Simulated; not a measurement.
# Cl2F3HSi2: one molecule under many settings, part 2 of 2

Gaussian basis; the settings change from run to run.

**6. wPBEh/x2c-TZVPPall**

Set apart from the defaults: atoms shaken by 0.08 Å.

Contents of in.yaml:

```yaml
crystal:
  periodic: [false, false, false]
  atoms:
    - {symbol: F, position_ang: [0.669898, -1.021794, 1.894384]}
    - {symbol: Si, position_ang: [0.905408, -0.648083, 0.425593]}
    - {symbol: F, position_ang: [2.203865, 0.081616, 0.159616]}
    - {symbol: F, position_ang: [0.886368, -1.976985, -0.282254]}
    - {symbol: Si, position_ang: [-0.990161, 0.511593, -0.434053]}
    - {symbol: Cl, position_ang: [-0.920241, 2.261764, 0.758691]}
    - {symbol: Cl, position_ang: [-0.515282, 1.105588, -2.246836]}
    - {symbol: H, position_ang: [-2.271933, -0.049180, -0.138899]}
basis:
  gaussian: {orbitals: x2c-TZVPPall}
hamiltonian: {xc: {name: wPBEh}}
output: {forces: true}
```

The run is started by

```console
> dft run in.yaml --threads 2 --pin off --events-out ev --progress --plain --max-ram 32768MiB --backend cuda --devices 0, --max-vram 18GiB
```

What it wrote:

```text
Functional definition: wPBEh
  name "wPBEh"
  cite "Heyd, Scuseria & Ernzerhof, J. Chem. Phys. 118, 8207 (2003) doi:10.1063/1.1564060"
  cite "Krukau, Vydrov, Izmaylov & Scuseria, J. Chem. Phys. 125, 224106 (2006) doi:10.1063/1.2404663"
  cite "Heyd & Scuseria, J. Chem. Phys. 120, 7274 (2004) doi:10.1063/1.1668634"
  cite "Ernzerhof & Perdew, J. Chem. Phys. 109, 3313 (1998) doi:10.1063/1.476928"
  cite "Perdew, Burke & Ernzerhof, Phys. Rev. Lett. 77, 3865 (1996) doi:10.1103/PhysRevLett.77.3865"
  parent pbe
  parameter a = 0.25
  parameter omega = 0.11/bohr
  exchange = wpbe_x - a*pbe_x_sr(omega) + a*exact_x_sr(omega)
  correlation = pbe_c
1739 factors; their error is unknown
95 factors; integrals over basis functions are off by at most 2.9e-7 eV
mean field evaluation 1: about -49074.1940 eV, gradient 5.3e1 eV
mean field evaluation 2: about -49070.0346 eV, gradient 7.8e1 eV
mean field evaluation 4: about -49077.9073 eV, gradient 1.6e0 eV
mean field evaluation 8: about -49077.9154 eV, gradient 3.8e-2 eV
mean field evaluation 16: about -49078.0316 eV, gradient 1.3e-4 eV
mean field -49078.03156772 eV, -1803.5843938291 hartree, gradient 4.0e-5 eV, S^2 0.000000; 0 other end points of the search recorded, 0 dependent functions left out
the calculation of the forces begins
reference -49078.03160376 eV, -1803.5843951536 hartree; 45, 45 occupied and 230, 230 virtual orbitals, 1739 factors
Total energy: -49078.03160376 eV, -1803.5843951536 hartree
Relativity: scalar
Atom 0 at     0.669898    -1.021794     1.894384 Å, force     0.123255    -0.039273     2.068438 eV/Å
Atom 1 at     0.905408    -0.648083     0.425593 Å, force    -3.502287     1.729528    -0.318885 eV/Å
Atom 2 at     2.203865     0.081616     0.159616 Å, force     2.329967     1.224953    -0.180079 eV/Å
Atom 3 at     0.886368    -1.976985    -0.282254 Å, force     0.465070    -3.203737    -1.866154 eV/Å
Atom 4 at    -0.990161     0.511593    -0.434053 Å, force     1.749456     1.006553     2.633800 eV/Å
Atom 5 at    -0.920241     2.261764     0.758691 Å, force    -0.223455    -0.472657    -0.305514 eV/Å
Atom 6 at    -0.515282     1.105588    -2.246836 Å, force    -0.043609     0.230441    -1.740488 eV/Å
Atom 7 at    -2.271933    -0.049180    -0.138899 Å, force    -0.898398    -0.475809    -0.291119 eV/Å
Dipole moment:    -0.156837    -0.161826    -0.188845 e Å
```

Wall time 11 s (1 × H100 (card shared with other runs) with 2 threads of AMD EPYC 7R13, shared host); peak host memory 0.91 GiB.

Largest force 3.919 eV/Å, dipole 1.41 D.

**7. BHLYP/def2-TZVP**

Options: atoms shaken by 0.03 Å.

Contents of in.yaml:

```yaml
crystal:
  periodic: [false, false, false]
  atoms:
    - {symbol: F, position_ang: [0.641084, -1.056825, 1.932410]}
    - {symbol: Si, position_ang: [0.837294, -0.704118, 0.445712]}
    - {symbol: F, position_ang: [2.262945, 0.045195, 0.236901]}
    - {symbol: F, position_ang: [0.964341, -2.112995, -0.399958]}
    - {symbol: Si, position_ang: [-0.908629, 0.549423, -0.353883]}
    - {symbol: Cl, position_ang: [-0.944842, 2.309772, 0.744644]}
    - {symbol: Cl, position_ang: [-0.553268, 0.997232, -2.322311]}
    - {symbol: H, position_ang: [-2.240973, -0.037504, -0.203335]}
basis:
  gaussian: {orbitals: def2-TZVP}
hamiltonian: {xc: {name: BHLYP}}
output: {forces: true}
```

The run is started by

```console
> dft run in.yaml --threads 2 --pin off --events-out ev --progress --plain --max-ram 32768MiB --backend cpu
```

What it wrote:

```text
Functional definition: BHLYP
  name "BHLYP"
  cite "Becke, J. Chem. Phys. 98, 1372 (1993) doi:10.1063/1.464304"
  cite "Becke, Phys. Rev. A 38, 3098 (1988) doi:10.1103/PhysRevA.38.3098"
  cite "Lee, Yang & Parr, Phys. Rev. B 37, 785 (1988) doi:10.1103/PhysRevB.37.785"
  parameter a = 0.5
  exchange = (1 - a)*b88_x + a*exact_x
  correlation = lyp_c
1703 factors; their error is unknown
mean field evaluation 1: about -48973.8195 eV, gradient 5.1e1 eV
mean field evaluation 2: about -48972.5025 eV, gradient 6.2e1 eV
mean field evaluation 4: about -48977.6442 eV, gradient 1.3e0 eV
mean field evaluation 8: about -48978.0119 eV, gradient 5.6e-2 eV
mean field evaluation 16: about -48978.0119 eV, gradient 1.7e-5 eV
mean field -48978.01187050 eV, -1799.9087377521 hartree, gradient 1.7e-5 eV, S^2 0.000000; 0 other end points of the search recorded, 0 dependent functions left out
the calculation of the forces begins
reference -48978.01206157 eV, -1799.9087447737 hartree; 45, 45 occupied and 202, 202 virtual orbitals, 1703 factors
Total energy: -48978.01206157 eV, -1799.9087447737 hartree
Atom 0 at     0.641084    -1.056825     1.932410 Å, force     0.033129    -0.189303     0.791094 eV/Å
Atom 1 at     0.837294    -0.704118     0.445712 Å, force     2.370991    -1.346423    -2.411297 eV/Å
Atom 2 at     2.262945     0.045195     0.236901 Å, force    -1.875791    -0.921166     0.411451 eV/Å
Atom 3 at     0.964341    -2.112995    -0.399958 Å, force    -0.241971     2.131929     1.374082 eV/Å
Atom 4 at    -0.908629     0.549423    -0.353883 Å, force    -0.408521     1.111035    -0.110589 eV/Å
Atom 5 at    -0.944842     2.309772     0.744644 Å, force     0.068341    -0.485218    -0.258186 eV/Å
Atom 6 at    -0.553268     0.997232    -2.322311 Å, force    -0.066938    -0.155020     0.276511 eV/Å
Atom 7 at    -2.240973    -0.037504    -0.203335 Å, force     0.120759    -0.145833    -0.073067 eV/Å
Dipole moment:    -0.365287    -0.003058     0.029727 e Å
```

Run time: 11 s. Hardware: 2 threads of AMD EPYC 7R13, shared host; peak memory 0.92 GiB.

Largest force 3.640 eV/Å, dipole 1.76 D.

**8. rPW86-PBE/ANO-RCC-VTZP**

Options: unrestricted orbitals, a point charge of 2.00 e beside it, D3(BJ) dispersion.

Contents of in.yaml:

```yaml
crystal:
  periodic: [false, false, false]
  atoms:
    - {symbol: F, position_ang: [0.671874, -1.093906, 1.925900]}
    - {symbol: Si, position_ang: [0.859506, -0.726712, 0.402624]}
    - {symbol: F, position_ang: [2.234477, 0.029156, 0.253046]}
    - {symbol: F, position_ang: [0.960268, -2.079427, -0.403838]}
    - {symbol: Si, position_ang: [-0.908657, 0.586037, -0.371590]}
    - {symbol: Cl, position_ang: [-0.937225, 2.304468, 0.728180]}
    - {symbol: Cl, position_ang: [-0.563625, 0.998463, -2.339882]}
    - {symbol: H, position_ang: [-2.224417, -0.075180, -0.250341]}
basis:
  gaussian: {orbitals: ANO-RCC-VTZP, point_charges: [{charge: 2.00, position_ang: [5.849, -0.922, 0.545]}]}
magnetization: {spin_polarized: true, initial_magnetization: 0}
hamiltonian: {xc: {name: rPW86-PBE}, dispersion: d3bj}
output: {forces: true}
```

The command is unchanged.

What it wrote:

```text
Functional definition: rPW86-PBE
  name "rPW86-PBE"
  cite "Murray, Lee & Langreth, J. Chem. Theory Comput. 5, 2754 (2009) doi:10.1021/ct900365q"
  cite "Perdew, Burke & Ernzerhof, Phys. Rev. Lett. 77, 3865 (1996) doi:10.1103/PhysRevLett.77.3865"
  parent pbe
  exchange = rpw86_x
  correlation = pbe_c
2038 factors; their error is unknown
mean field evaluation 1: about -49144.2844 eV, gradient 4.6e1 eV
mean field evaluation 2: about -49126.2888 eV, gradient 9.3e1 eV
mean field evaluation 4: about -49150.1325 eV, gradient 2.7e0 eV
mean field evaluation 8: about -49150.1720 eV, gradient 9.1e-2 eV
mean field evaluation 16: about -49150.1239 eV, gradient 2.6e-4 eV
mean field -49150.12386198 eV, -1806.2337367774 hartree, gradient 2.4e-5 eV, S^2 0.000000; 0 other end points of the search recorded, 0 dependent functions left out
the calculation of the forces begins
reference -49150.12402663 eV, -1806.2337428282 hartree; 45, 45 occupied and 195, 195 virtual orbitals, 2038 factors
Total energy: -49150.38677763 eV, -1806.2433987491 hartree
Relativity: scalar
Atom 0 at     0.671874    -1.093906     1.925900 Å, force     0.349165    -0.300939     1.110289 eV/Å
Atom 1 at     0.859506    -0.726712     0.402624 Å, force    -3.318790     0.369102    -0.345863 eV/Å
Atom 2 at     2.234477     0.029156     0.253046 Å, force     2.870399     0.714058    -0.069715 eV/Å
Atom 3 at     0.960268    -2.079427    -0.403838 Å, force     0.618366    -1.076331    -0.560837 eV/Å
Atom 4 at    -0.908657     0.586037    -0.371590 Å, force    -0.530068     0.058391    -0.027685 eV/Å
Atom 5 at    -0.937225     2.304468     0.728180 Å, force     0.117560     0.282328     0.280864 eV/Å
Atom 6 at    -0.563625     0.998463    -2.339882 Å, force     0.206791     0.011860    -0.420959 eV/Å
Atom 7 at    -2.224417    -0.075180    -0.250341 Å, force     0.056178    -0.163534     0.068844 eV/Å
Dipole moment:    -0.875759     0.183916    -0.130440 e Å
```

Wall time 39 s (2 threads of AMD EPYC 7R13, shared host); peak memory 0.86 GiB.

Largest force 3.357 eV/Å, dipole 4.34 D, ⟨S²⟩ 0.000.

**9. PBEsol/6-31G***

Set apart from the defaults: high accuracy.

in.yaml: that of step 8 with these lines changed.

```diff
@@ -12,5 +12,5 @@
 basis:
-  gaussian: {orbitals: ANO-RCC-VTZP, point_charges: [{charge: 2.00, position_ang: [5.849, -0.922, 0.545]}]}
-magnetization: {spin_polarized: true, initial_magnetization: 0}
-hamiltonian: {xc: {name: rPW86-PBE}, dispersion: d3bj}
+  gaussian: {orbitals: "6-31G*"}
+hamiltonian: {xc: {name: PBEsol}}
+accuracy: high
 output: {forces: true}
```

The command is unchanged.

What it wrote:

```text
Functional definition: PBEsol
  name "PBEsol"
  cite "Perdew et al., Phys. Rev. Lett. 100, 136406 (2008) doi:10.1103/PhysRevLett.100.136406"
  cite "Perdew, Burke & Ernzerhof, Phys. Rev. Lett. 77, 3865 (1996) doi:10.1103/PhysRevLett.77.3865"
  parent pbesol
  exchange = pbesol_x
  correlation = pbesol_c
2535 factors; integrals over basis functions are off by at most 4.2e-8 eV
mean field evaluation 1: about -48854.3329 eV, gradient 4.5e1 eV
mean field evaluation 2: about -48846.8236 eV, gradient 8.5e1 eV
mean field evaluation 4: about -48857.3768 eV, gradient 1.5e0 eV
mean field evaluation 8: about -48857.3722 eV, gradient 4.6e-2 eV
mean field evaluation 16: about -48857.3723 eV, gradient 7.3e-6 eV
mean field -48857.37225081 eV, -1795.4753135008 hartree, gradient 1.9e-8 eV, S^2 0.000000; 0 other end points of the search recorded, 0 dependent functions left out
the calculation of the forces begins
reference -48857.37225486 eV, -1795.4753136497 hartree; 45, 45 occupied and 78, 78 virtual orbitals, 2535 factors
Total energy: -48857.37225486 eV, -1795.4753136497 hartree
Atom 0 at     0.671874    -1.093906     1.925900 Å, force    -0.168634    -0.185586     0.902567 eV/Å
Atom 1 at     0.859506    -0.726712     0.402624 Å, force    -0.697856     0.459186    -0.280976 eV/Å
Atom 2 at     2.234477     0.029156     0.253046 Å, force     0.798307     0.505924    -0.115138 eV/Å
Atom 3 at     0.960268    -2.079427    -0.403838 Å, force     0.006477    -0.784442    -0.512132 eV/Å
Atom 4 at    -0.908657     0.586037    -0.371590 Å, force     0.429785    -0.317034     0.187476 eV/Å
Atom 5 at    -0.937225     2.304468     0.728180 Å, force    -0.064756     0.367990     0.225627 eV/Å
Atom 6 at    -0.563625     0.998463    -2.339882 Å, force     0.014864     0.090347    -0.426696 eV/Å
Atom 7 at    -2.224417    -0.075180    -0.250341 Å, force    -0.318188    -0.136384     0.019273 eV/Å
Dipole moment:    -0.238678    -0.084137     0.006740 e Å
```

Run time: 8.5 s. Hardware: 2 threads of AMD EPYC 7R13, shared host.

Largest force 0.952 eV/Å, dipole 1.22 D.

**10. PBE0-DH/def2-mTZVP**

This run has the search for lower states set to off.

in.yaml: that of step 9 with these lines changed.

```diff
@@ -12,5 +12,4 @@
 basis:
-  gaussian: {orbitals: "6-31G*"}
-hamiltonian: {xc: {name: PBEsol}}
-accuracy: high
-output: {forces: true}
+  gaussian: {orbitals: def2-mTZVP}
+hamiltonian: {xc: {name: PBE0-DH}}
+scf: {lower_state_search: off}
```

The command is unchanged.

What it wrote:

```text
Functional definition: PBE0-DH
  name "PBE0-DH"
  cite "Brémond & Adamo, J. Chem. Phys. 135, 024106 (2011) doi:10.1063/1.3604569"
  cite "Perdew, Burke & Ernzerhof, Phys. Rev. Lett. 77, 3865 (1996) doi:10.1103/PhysRevLett.77.3865"
  parameter a = 1/2
  parameter c = 1/8
  exchange = (1 - a)*pbe_x + a*exact_x
  correlation = (1 - c)*pbe_c + c*(mp2_os + mp2_ss)
these checks for a lower state are left out or cut short: stability, starts, cluster_reference, orbital_swaps, neighbouring_geometries, increment
1207 factors; integrals over basis functions are off by at most 1.1e-3 eV
mean field evaluation 1: about -48945.7754 eV, gradient 4.9e1 eV
mean field evaluation 2: about -48945.9291 eV, gradient 4.9e1 eV
mean field evaluation 4: about -48949.4104 eV, gradient 1.4e0 eV
mean field evaluation 8: about -48949.4275 eV, gradient 3.8e-2 eV
mean field evaluation 16: about -48949.4275 eV, gradient 7.4e-6 eV
mean field -48949.42748758 eV, -1798.8582810549 hartree, gradient 8.3e-6 eV, S^2 0.000000; 0 other end points of the search recorded, 0 dependent functions left out
23 core orbitals not correlated: weight in the atoms' cores, before any rotation towards them, 1.000 or more for the frozen orbitals, at most 0.000 for the correlated occupied ones
reference -48949.42750768 eV, -1798.8582817934 hartree; 22, 22 occupied and 103, 103 virtual orbitals, 1207 factors
second order -34.22520131 eV of doubles, -0.00000000 eV of singles
Total energy: -48953.70565784 eV, -1799.0155009121 hartree
Checks for a lower state left out: stability, starts, cluster_reference, orbital_swaps, neighbouring_geometries, increment
```

It took 2.6 s on 2 threads of AMD EPYC 7R13, shared host.

**11. The runs in one table**

```csv
level,charge,multiplicity,geometry,functions,energy (eV),time
wPBEh/aug-pcseg-2,0,1,relaxed,361,-48961.728,13 s
revPBE0/def2-SVP,1,2,relaxed,119,-48933.594,8.5 s
HF/ANO-RCC-VTZP,0,1,shaken,240,-48994.507,28 s
wB97M-V/aug-cc-pVTZ,1,2,relaxed,361,-48965.829,24 s
wPBEh/x2c-TZVPPall,0,1,shaken,275,-49078.032,11 s
BHLYP/def2-TZVP,0,1,shaken,247,-48978.012,11 s
rPW86-PBE/ANO-RCC-VTZP,0,1,"relaxed, point charge",240,-49150.387,39 s
PBEsol/6-31G*,0,1,relaxed,123,-48857.372,8.5 s
PBE0-DH/def2-mTZVP,0,1,relaxed,148,-48953.706,2.6 s
```

**12. Outcome**

This closing draws on all 2 parts.

| quantity | value |
| --- | --- |
| runs | 9 |
| quickest | PBE0-DH/def2-mTZVP, 2.6 s |
| slowest | rPW86-PBE/ANO-RCC-VTZP, 39 s |
| spread of total energies, same state and geometry | 104.4 eV |

rPW86-PBE/ANO-RCC-VTZP took 15 times as long as PBE0-DH/def2-mTZVP. The jobs differ in tasks and options as well as level. Total energies at one charge and spin differ by 104 eV between levels, so only differences within one level mean anything. At the PBE0-D4/def2-TZVP geometry and in the same state, runs without warnings or point charges leave forces up to 0.95 eV/Å (PBEsol/6-31G*), against 8.8 eV/Å where the atoms were moved.
